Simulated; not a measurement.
**TeAs: band structure with PBEsol**

The system is TeAs.

```
Te As
1.0
     0.00000    2.96767    2.96767
     2.96767    0.00000    2.96767
     2.96767    2.96767    0.00000
Te As
1 1
Direct
  0.50000 0.50000 0.50000
  0.00000 0.00000 0.00000
```

The cell comes from a database or a generator and needn't be the stable form of this composition.

| Property | Result |
| --- | --- |
| Program | unnamed code |
| Task | band structure |
| Functional | PBEsol |
| Potentials or basis | all-electron LAPW, scalar-relativistic |
| Cutoff | 197 eV (chosen from the basis error) |
| Basis error allowed | 0.001 eV/atom |
| k mesh | 8 × 8 × 8 |
| Occupations | fermi-dirac, width 0.05 eV |
| Spin | no spin polarisation |

```json
{"Pressure": "-2.8 GPa", "Band gap along the path": "none (metal or under the smearing width)"}
```

Levels at the corners of the path, in eV from the Fermi level:
```tsv
point	band 21	band 22	band 23	band 24	band 25	band 26
Γ	-2.50	-2.50	-2.50	2.38	2.38	2.38
X	-6.39	-4.35	-4.35	2.19	4.11	4.11
W	-5.56	-5.56	-1.07	-0.54	4.80	4.80
K	-5.95	-3.80	-3.62	2.20	2.60	4.04
Γ	-2.50	-2.50	-2.50	2.38	2.38	2.38
L	-1.62	-1.62	-1.25	-1.15	-1.15	-0.51
U	-5.95	-3.80	-3.62	2.20	2.60	4.04
W	-5.56	-5.56	-1.07	-0.54	4.80	4.80
```

It took 15 s on 1 thread of Arm Neoverse V1, on a shared host, peak memory 0.29 GiB.

Caveat: spin-orbit coupling is left out, which moves the levels of the heavy elements.
